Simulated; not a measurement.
**Migration of W in Cu (Copper)**

How high is the barrier in Cu (Copper) when W trades places with a neighbouring Cu vacancy? Supercell of 27 sites; relaxed ends, then a climbing-image band.

Program: an electronic-structure code. Level of theory: DFT PBE, scalar-relativistic, plane waves, PAW. These are calculated values, not measurements.

1 further run of the same task is left out (set aside as unsound or not needed).

## 1. The structure to begin with

The structure is cubic, space group Fm-3m (No. 225). The conventional cell has a = 3.630 Å, b = 3.630 Å, c = 3.630 Å, α = 90.00°, β = 90.00°, γ = 90.00°. Cu (site symmetry m-3m) is surrounded by 12 Cu at 2.57 Å.

As a file:

```
Cu
1.0
     0.00000    1.81487    1.81487
     1.81487    0.00000    1.81487
     1.81487    1.81487    0.00000
Cu
1
Direct
  0.00000 0.00000 0.00000
```

This cell was relaxed beforehand with the same method: volume 11.96 Å³/atom, gap on the mesh none (metal).

## 2. Relaxing the first end

The supercell's rows are 0 0 -3; 0 3 -3; 3 0 -3 in vectors of the relaxed cell. Atom 1 is the W that will move.

Contents of input.yaml:

```yaml
crystal:
  lattice:
    - [-5.444622383, -5.444622383, 0.0]
    - [0.0, -5.444622383, 5.444622383]
    - [-5.444622383, 0.0, 5.444622383]
  atoms:
    - { symbol: W, position: [0.6666666667, 0.0, 0.0] }
    - { symbol: Cu, position: [0.0, 0.0, 0.0] }
    - { symbol: Cu, position: [0.6666666667, 0.3333333333, 0.0] }
    - { symbol: Cu, position: [0.3333333333, 0.3333333333, 0.0] }
    - { symbol: Cu, position: [0.0, 0.3333333333, 0.0] }
    - { symbol: Cu, position: [0.6666666667, 0.6666666667, 0.0] }
    - { symbol: Cu, position: [0.3333333333, 0.6666666667, 0.0] }
    - { symbol: Cu, position: [0.0, 0.6666666667, 0.0] }
    - { symbol: Cu, position: [0.6666666667, 0.0, 0.3333333333] }
    - { symbol: Cu, position: [0.3333333333, 0.0, 0.3333333333] }
    - { symbol: Cu, position: [0.0, 0.0, 0.3333333333] }
    - { symbol: Cu, position: [0.6666666667, 0.3333333333, 0.3333333333] }
    - { symbol: Cu, position: [0.3333333333, 0.3333333333, 0.3333333333] }
    - { symbol: Cu, position: [0.0, 0.3333333333, 0.3333333333] }
    - { symbol: Cu, position: [0.6666666667, 0.6666666667, 0.3333333333] }
    - { symbol: Cu, position: [0.3333333333, 0.6666666667, 0.3333333333] }
    - { symbol: Cu, position: [1.0, 0.6666666667, 0.3333333333] }
    - { symbol: Cu, position: [0.6666666667, 0.0, 0.6666666667] }
    - { symbol: Cu, position: [0.3333333333, 0.0, 0.6666666667] }
    - { symbol: Cu, position: [0.0, 0.0, 0.6666666667] }
    - { symbol: Cu, position: [0.6666666667, 0.3333333333, 0.6666666667] }
    - { symbol: Cu, position: [0.3333333333, 0.3333333333, 0.6666666667] }
    - { symbol: Cu, position: [1.0, 0.3333333333, 0.6666666667] }
    - { symbol: Cu, position: [0.6666666667, 0.6666666667, 0.6666666667] }
    - { symbol: Cu, position: [0.3333333333, 0.6666666667, 0.6666666667] }
    - { symbol: Cu, position: [0.0, 0.6666666667, 0.6666666667] }
basis:
  ecutwfc: 420
  xc_grid: 2
kpoints:
  mp_grid: { grid: [4, 4, 4], shift: [0.0, 0.0, 0.0] }
hamiltonian:
  xc: pbe
scf:
  occupations: { method: gaussian, width: 0.1 }
output:
  forces: true
  stress: false
  eigenvalues: true
  write_density: true
  write_potential: true
  elf: true
  volumetric_format: npy
relax:
  adjacent_minimum: "off"
  f_tol: 0.02
  max_steps: 60
```

Command:

```console
$ dft run input.yaml --threads 4 --pin off --max-ram 10240MiB --backend cpu --events-out ev --progress --plain --runs-dir out
```

The log of the run (excerpt; [...] marks lines left out):

```text
Warning: RAYON_NUM_THREADS=4 ignored (pool sized by the plan → 4); use --threads N
[...]
Pseudopotentials: kind: paw
Pseudopotential: W, paw, valence charge 14, recommended cutoff 420 eV (normal), W.paw
Pseudopotential: Cu, paw, valence charge 19, recommended cutoff 420 eV (normal), Cu.paw
Functional definition: PBE
[...]
Crystal: 26 atoms, lattice volume = 322.800 Å³
Basis set: ecut = 420 eV, 6303 PW (Γ), exchange–correlation on 108×108×108 points (8 copies of the dense FFT grid, shifted against one another)
Bands: 294, of which v1, the nominal top of the filled ones, is band 245 counted from 1 (244 counted from 0)
Symmetry: 4 space group operations
Space group: Imm2 (ITA 44), of the structure as read, at distance tolerance 6.9e-5 Å
k-points: 18 of 64 (time reversal used)
[...]
SCF iter   1: F=—  HF=-176010.558391 eV  |F-HF|=—  |Δ(HF+E_count)|=         —  Δρ=4.66e-3  dr2=5.22e-2  ethr=1.77e-3  ⟨swp⟩=4.9  Hψ=16868  notcnv=0  defer=445
[...]
relax step   1: F+E_penalty+E_count = -176010.55399296 eV  Δ(F+E_penalty+E_count) = +0.000e0 eV  max|allowed force component| = 4.780e-1 eV/Å  Δτ_max = 0.0000 Å  (8 SCF iters, dr2 threshold 1.00e-5 eV, accepted)
[...]
relax step   3: F+E_penalty+E_count = -176010.62499022 eV  Δ(F+E_penalty+E_count) = -2.191e-2 eV  max|allowed force component| = 3.215e-2 eV/Å  Δτ_max = 0.0348 Å  (9 SCF iters, dr2 threshold 1.85e-6 eV, accepted)
[...]
relax step   4: F+E_penalty+E_count = -176010.62679165 eV  Δ(F+E_penalty+E_count) = -1.801e-3 eV  max|allowed force component| = 6.500e-3 eV/Å  Δτ_max = 0.0233 Å  (9 SCF iters, accepted)
SCF converged after 9 iterations
Free energy (F): -176010.626792 eV
[...]
E sigma→0 (E₀):  -176010.583642 eV
Entropy (-TS):   -0.086300 eV (-3.319 meV/atom)
Fermi energy:    16.314154 eV
[...]
```

## 3. More of the same log: W on a Cu site beside a Cu vacancy, charge +0, atoms relaxed

The log, continued (excerpt; [...] marks lines left out):

```text
[...]
--- Forces (eV/Å), atoms counted from 1 ---
  atom   1  W      0.00310090     0.00310090     0.00000000
  atom   2  Cu    -0.00078861    -0.00078861     0.00000000
  atom   3  Cu    -0.00168551    -0.00325870     0.00586523
  atom   4  Cu     0.00202205     0.00129549     0.00300796
  atom   5  Cu     0.00131917    -0.00254546     0.00022477
  atom   6  Cu     0.00129549     0.00202205    -0.00300796
  atom   7  Cu    -0.00254546     0.00131917    -0.00022477
  atom   8  Cu    -0.00325870    -0.00168551    -0.00586523
[...]
--- Band table (eV; the first three rows and the last of 18) ---
[...]
```

## 4. The log goes on: W on a Cu site beside a Cu vacancy, charge +0, atoms relaxed

The log, continued:

```text
  k-point 2: bands = ["-96.5048", "-96.5022", "-96.4644", "-96.4644", "-96.4623", "-96.4623", "-96.4474", "-96.4473", "-96.4452", "-96.4452", "-96.3810", "-96.2500", "-96.2469", "-96.2431", "-96.2423", "-96.2140", "-96.2140", "-96.2093", "-96.2092", "-96.1424", "-96.1412", "-96.1131", "-96.1130", "-96.1106", "-96.1105", "-57.8392", "-53.9781", "-53.9494", "-53.9404", "-53.9368", "-53.9324", "-53.9318", "-53.8883", "-53.8881", "-53.8801", "-53.8800", "-53.8302", "-53.8292", "-53.8291", "-53.8285", "-53.8068", "-53.8005", "-53.7986", "-53.7917", "-53.7869", "-53.7847", "-53.7830", "-53.7821", "-53.7798", "-53.7784", "-53.7776", "-53.7684", "-53.7665", "-53.7645", "-53.7641", "-53.7632", "-53.7617", "-53.7263", "-53.7186", "-53.6404", "-53.6350", "-53.6320", "-53.6292", "-53.6288", "-53.6197", "-53.6189", "-53.6165", "-53.6078", "-53.6040", "-53.6000", "-53.5992", "-53.5974", "-53.5972", "-53.5961", "-53.5955", "-53.5910", "-53.5905", "-53.5856", "-53.5846", "-53.5750", "-53.5738", "-53.5507", "-53.5499", "-53.5312", "-53.5303", "-53.5275", "-53.5272", "-53.5101", "-53.5072", "-53.5052", "-53.5036", "-53.4916", "-53.4867", "-53.4855", "-53.4774", "-53.4681", "-53.4665", "-53.4647", "-53.4601", "-53.4590", "-53.4584", "-22.1196", "-22.0960", "-22.0440", "8.0034", "8.0997", "10.1689", "10.2019", "10.2756", "10.2766", "10.3711", "10.6691", "11.1806", "11.3942", "11.4342", "11.5115", "11.5139", "11.5693", "11.6043", "11.6084", "11.7005", "11.7713", "11.8332", "11.9079", "12.0387", "12.0689", "12.0859", "12.1082", "12.1530", "12.2471", "12.2477", "12.3665", "12.3935", "12.3951", "12.4042", "12.4301", "12.4511", "12.4552", "12.4650", "12.4963", "12.5609", "12.5720", "12.5929", "12.6154", "12.6739", "12.6898", "12.7625", "12.7826", "12.7916", "12.9671", "12.9682", "12.9877", "13.0006", "13.0226", "13.0295", "13.0297", "13.0409", "13.0723", "13.1041", "13.1252", "13.1264", "13.1632", "13.1804", "13.1907", "13.1976", "13.2139", "13.2618", "13.2827", "13.2933", "13.2970", "13.3166", "13.3169", "13.3755", "13.3769", "13.3838", "13.4000", "13.4265", "13.4471", "13.5478", "13.5520", "13.5825", "13.5934", "13.6351", "13.6364", "13.6424", "13.6698", "13.6848", "13.7433", "13.7570", "13.7784", "13.7878", "13.8510", "13.8679", "13.9001", "13.9215", "13.9224", "13.9247", "13.9434", "13.9730", "13.9866", "14.0223", "14.0359", "14.0900", "14.1076", "14.1554", "14.1706", "14.2069", "14.2293", "14.2520", "14.2680", "14.2930", "14.2941", "14.3224", "14.3410", "14.3704", "14.3741", "14.3850", "14.4017", "14.4075", "14.4624", "14.4741", "14.4752", "14.4863", "14.5171", "14.5239", "14.5342", "14.5593", "14.5594", "14.6041", "14.6307", "14.6328", "14.6612", "14.6877", "14.7446", "14.7458", "14.7624", "14.7762", "15.2718", "15.3493", "15.5506", "15.5684", "15.9171", "16.0213", "16.0610", "16.3231", "16.3748", "16.6181", "16.8592", "17.0308", "17.5969", "17.6247", "17.7888", "18.2785", "18.4489", "18.6107", "19.8671", "19.9576", "19.9940", "19.9956", "20.4867", "20.5840", "20.6820", "21.0941", "21.1433", "21.1896", "21.6728", "21.9117", "21.9220", "23.2425", "23.4361", "23.5402", "23.9332", "23.9808", "24.0371", "25.0870", "25.1315", "25.4646", "25.4808", "25.7216", "26.0750", "26.1229", "26.1737", "26.2209", "26.4319", "26.6923", "26.7844", "27.7391", "27.7407", "27.9152", "27.9743", "27.9821", "28.0519", "28.1041", "28.1259"]
[... 1 line left out ...]
--- Relaxed structure (4 steps of the walk, 4 accepted, 0 SCFs on fresh bases) ---
  F+E_penalty+E_count = -176010.62679165 eV   max|allowed force component| = 6.500e-3 eV/Å
  atoms:
    - { symbol: W, position: [0.6541489012127479, 3.0635794825615028e-21, 3.0635794825615028e-21] }
    - { symbol: Cu, position: [0.0008448347893792349, 3.0635794825615028e-21, 3.0635794825615028e-21] }
    - { symbol: Cu, position: [0.6680312384048888, 0.33287100560706967, -0.0007644705624116344] }
    - { symbol: Cu, position: [0.32803974412133496, 0.3362548852110341, 0.0024321182973219] }
    - { symbol: Cu, position: [0.0050092325320125475, 0.3291476163736613, 3.9475872627398045e-5] }
    - { symbol: Cu, position: [0.666726747629691, 0.6637451147889659, -0.002432118297321928] }
    - { symbol: Cu, position: [0.3341963247783012, 0.6708523836263386, -3.947587262731478e-5] }
    - { symbol: Cu, position: [0.00013777344954674087, 0.6671289943929304, 0.0007644705624116344] }
    - { symbol: Cu, position: [0.6680312384048888, -0.0007644705624116344, 0.33287100560706967] }
    - { symbol: Cu, position: [0.32803974412133496, 0.0024321182973219, 0.3362548852110341] }
    - { symbol: Cu, position: [0.0050092325320125475, 3.9475872627398045e-5, 0.3291476163736613] }
    - { symbol: Cu, position: [0.6683445099482139, 0.33205235498706087, 0.33205235498706087] }
    - { symbol: Cu, position: [0.3333021759563209, 0.3355442446258384, 0.3355442446258384] }
    - { symbol: Cu, position: [-0.0011128578669888922, 0.3336285565793773, 0.3336285565793773] }
    - { symbol: Cu, position: [0.6652812562460362, 0.664821396782139, 0.3351786032178608] }
    - { symbol: Cu, position: [0.334896028217823, 0.6723738151520022, 0.3276261848479976] }
    - { symbol: Cu, position: [1.0017591357394793, 0.6663414725396157, 0.3336585274603842] }
    - { symbol: Cu, position: [0.666726747629691, -0.002432118297321928, 0.6637451147889659] }
    - { symbol: Cu, position: [0.3341963247783012, -3.947587262731478e-5, 0.6708523836263386] }
    - { symbol: Cu, position: [0.00013777344954674087, 0.0007644705624116344, 0.6671289943929304] }
    - { symbol: Cu, position: [0.6652812562460362, 0.3351786032178608, 0.664821396782139] }
    - { symbol: Cu, position: [0.334896028217823, 0.3276261848479976, 0.6723738151520022] }
    - { symbol: Cu, position: [1.0017591357394793, 0.3336585274603842, 0.6663414725396157] }
    - { symbol: Cu, position: [0.6661442552917656, 0.6663714434206227, 0.6663714434206227] }
    - { symbol: Cu, position: [0.3324492199223358, 0.667947645012939, 0.667947645012939] }
    - { symbol: Cu, position: [0.0043906652079976904, 0.6644557553741616, 0.6644557553741616] }
```

Run time: 5.5 min. Hardware: 4 threads of Intel Xeon Platinum 8259CL at 2.50GHz (Skylake/Cascade Lake), shared host; peak memory 2.9 GiB.

Step by step:

```
step  energy from step 1 (eV/cell)  largest force component (eV/Å)
   1                        0.0000                          0.4780
   2                       -0.0491                          0.1722
   3                       -0.0710                          0.0321
   4                       -0.0728                          0.0065
```

Step 1 is the start.

The atom that moved most is W1, by 0.10 Å.

For the maps the cell is shifted so that the defect's site lies at its middle.

Density in a lattice plane of the grid's cell (edges 7.70 and 7.70 Å, at 0.500 of the third edge), which holds W and Cu.

Values in e/Å³, 12 rows by 12 columns:
```
 0.25  2.51 11.14  0.79  0.24  2.29 10.38  0.80  0.25  2.30 10.03  0.77
 0.29  1.12 37.51  9.77  0.30  1.05 36.47 10.31  0.30  1.09 37.21 10.03
 0.35  0.23  1.03  2.13  0.41  0.29  1.08  2.26  0.35  0.23  1.09  2.30
 0.25  0.35  0.29  0.29  0.36  0.57  0.46  0.31  0.27  0.35  0.30  0.25
 0.25  2.44  9.23  0.72  0.39  2.90  4.47  1.06  0.31  2.26 10.31  0.80
 0.30  1.25 40.20  9.05  0.41  1.92  4.63  4.47  0.46  1.08 36.47 10.38
 0.36  0.25  1.26  2.38  0.38  0.38  1.92  2.90  0.57  0.29  1.05  2.29
 0.25  0.36  0.31  0.25  0.26  0.38  0.41  0.39  0.36  0.41  0.30  0.24
 0.24  2.30 10.37  0.79  0.25  2.38  9.05  0.72  0.29  2.13  9.77  0.79
 0.30  1.07 37.41 10.37  0.31  1.26 40.20  9.23  0.29  1.03 37.51 11.14
 0.37  0.24  1.07  2.30  0.36  0.25  1.25  2.44  0.35  0.23  1.12  2.51
 0.26  0.37  0.30  0.24  0.25  0.36  0.30  0.25  0.25  0.35  0.29  0.25
```
Columns run along the first of these edges and rows up along the second, over one cell in 12 and 12 even steps from the bottom left corner. Atoms in the plane (fractional): W at (0.51, 0.51), Cu at (0.85, 0.51), Cu at (0.18, 0.51), Cu at (0.51, 0.85), Cu at (0.84, 0.84), Cu at (0.18, 0.85), Cu at (0.51, 0.18), Cu at (0.85, 0.18), Cu at (0.18, 0.18).

ELF in the same plane.

Ten even steps from ' ' (0.16) to '@' (0.83):
```
              ..              ....            ..
..  ..==**::    ..    ==**::    ..  ..==**::    
      ==@@@@::        --@@@@::        ==@@@@::  
        --**::    ..    --**--          --**--  
  ....          ..::::..          ....          
  ......      ..::......::..      ....          
..          ::::....::--::..::::..          ....
      ....    ::..::**####++::::::    ....    ..
    ..++%%==  ..::--##++::****::::    ==%%++..  
      --%%@@--  ::::++##    ##++....  ::%%@@--  
  ..    ::==::  ..::::**##**##**..::..  ..--::  
  ....            ::--::--++++--  ..::..        
                ......::::........::....        
            ......        ..::::::..          ..
      ::--..    ..    ::--..  ..::    ::--..    
      ++@@##..        ++@@##..  ..    ==@@##..  
      ..**%%--        ..##%%--        ..**@@==  
  ....    ....    ....    ::..    ....    ....  
  ......          ......          ......        
..              ..              ..              
```
Columns run along the first of these edges and rows up along the second, over one cell in 24 and 20 even steps from the bottom left corner. Atoms in the plane (fractional): W at (0.51, 0.51), Cu at (0.85, 0.51), Cu at (0.18, 0.51), Cu at (0.51, 0.85), Cu at (0.84, 0.84), Cu at (0.18, 0.85), Cu at (0.51, 0.18), Cu at (0.85, 0.18), Cu at (0.18, 0.18).

Both are smooth fields of the valence electrons: close to the nuclei they are not physical.

## 5. The cell after the jump, relaxed

W now sits on the site that was empty.

Edit input.yaml of step 2 so:

```diff
@@ -6,3 +6,3 @@
   atoms:
-    - { symbol: W, position: [0.6666666667, 0.0, 0.0] }
+    - { symbol: W, position: [0.3333333333, 0.0, 0.0] }
     - { symbol: Cu, position: [0.0, 0.0, 0.0] }
```

Command:

```console
$ dft run input.yaml --threads 4 --pin off --max-ram 10240MiB --backend cpu --events-out ev --progress --plain --runs-dir out
```

The log of the run (excerpt; [...] marks lines left out):

```text
Warning: RAYON_NUM_THREADS=4 ignored (pool sized by the plan → 4); use --threads N
[...]
Pseudopotentials: kind: paw
Pseudopotential: W, paw, valence charge 14, recommended cutoff 420 eV (normal), W.paw
Pseudopotential: Cu, paw, valence charge 19, recommended cutoff 420 eV (normal), Cu.paw
Functional definition: PBE
[...]
Crystal: 26 atoms, lattice volume = 322.800 Å³
Basis set: ecut = 420 eV, 6303 PW (Γ), exchange–correlation on 108×108×108 points (8 copies of the dense FFT grid, shifted against one another)
Bands: 294, of which v1, the nominal top of the filled ones, is band 245 counted from 1 (244 counted from 0)
Symmetry: 4 space group operations
Space group: Imm2 (ITA 44), of the structure as read, at distance tolerance 6.9e-5 Å
k-points: 18 of 64 (time reversal used)
[...]
relax step   4: F+E_penalty+E_count = -176010.62679165 eV  Δ(F+E_penalty+E_count) = -1.801e-3 eV  max|allowed force component| = 6.500e-3 eV/Å  Δτ_max = 0.0233 Å  (9 SCF iters, accepted)
SCF converged after 9 iterations
Free energy (F): -176010.626792 eV
[...]
E sigma→0 (E₀):  -176010.583642 eV
Entropy (-TS):   -0.086300 eV (-3.319 meV/atom)
Fermi energy:    16.314154 eV
[...]
--- Forces (eV/Å), atoms counted from 1 ---
  atom   1  W     -0.00310008    -0.00310008     0.00000000
  atom   2  Cu     0.00078796     0.00078796     0.00000000
  atom   3  Cu     0.00254548    -0.00131912     0.00022476
  atom   4  Cu    -0.00129521    -0.00202244     0.00300853
  atom   5  Cu     0.00325870     0.00168533     0.00586524
  atom   6  Cu    -0.00202244    -0.00129521    -0.00300853
  atom   7  Cu     0.00168533     0.00325870    -0.00586524
  atom   8  Cu    -0.00131912     0.00254548    -0.00022476
[...]
--- Band table (eV; the first three rows and the last of 18) ---
[...]
```

[end of part 1 of 2]
